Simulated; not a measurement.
input.yaml

```yaml
crystal:
  lattice:
    - [0.0, 5.2786, 5.2786]
    - [5.2786, 0.0, 5.2786]
    - [5.2786, 5.2786, 0.0]
  atoms:
    - { symbol: Ca, position: [0.0035644, 0.0002437, 0.0001701] }
    - { symbol: F, position: [0.1205303, 0.1337541, 0.1164779], spin: 1.0 }
    - { symbol: F, position: [0.3678757, 0.3733998, 0.380472] }
    - { symbol: Ca, position: [0.0032039, -0.002145, 0.4973009] }
    - { symbol: F, position: [0.121996, 0.1301664, 0.627159] }
    - { symbol: Ca, position: [0.0055621, 0.5005123, -0.0091641] }
    - { symbol: F, position: [0.1213206, 0.6224823, 0.1223085] }
    - { symbol: F, position: [0.3718055, 0.8756747, 0.3793012] }
    - { symbol: Ca, position: [0.0012654, 0.4989194, 0.5101635] }
    - { symbol: F, position: [0.113844, 0.6271052, 0.6274666] }
    - { symbol: F, position: [0.3677598, 0.8733384, 0.8802565] }
    - { symbol: Ca, position: [0.4966006, 0.0041589, 0.0009226] }
    - { symbol: F, position: [0.624699, 0.1250224, 0.1177794] }
    - { symbol: F, position: [0.8754196, 0.3750471, 0.3730435] }
    - { symbol: Ca, position: [0.5011298, -0.0010817, 0.4889622] }
    - { symbol: F, position: [0.6211462, 0.1354233, 0.6191587] }
    - { symbol: F, position: [0.8802492, 0.3738112, 0.8642121] }
    - { symbol: Ca, position: [0.5042199, 0.4939481, 0.0001844] }
    - { symbol: F, position: [0.6381721, 0.623317, 0.1261989] }
    - { symbol: F, position: [0.8745338, 0.8760034, 0.3755821] }
    - { symbol: Ca, position: [0.4965413, 0.5040967, 0.4945879] }
    - { symbol: F, position: [0.6259803, 0.6266499, 0.6218829] }
    - { symbol: F, position: [0.8706005, 0.8715994, 0.8769435] }
magnetization:
  spin_polarized: true
basis:
  ecutwfc: 420.0
kpoints:
  mp_grid: { grid: [2, 2, 2] }
hamiltonian:
  xc: pbesol
  pseudopotentials: { kind: paw, paw: { folder: soft_1 } }
scf:
  occupations: { method: gaussian, width: 0.02 }
  lower_state_search: "off"
relax:
  f_tol: 0.03
  max_steps: 60
  adjacent_minimum: "off"
```

Command:

```bash
$ dft run input.yaml --threads 4 --pin off --max-ram 10240MiB --backend cpu --events-out ev --progress --plain --runs-dir out
```

Hardware: 4 threads of Intel(R) Xeon(R) Platinum 8488C (Sapphire Rapids), on a shared host.

Q: Roughly how long does this run take, and how much memory?

A: 21 s, with a peak of 1.2 GiB, for 4 ionic steps.
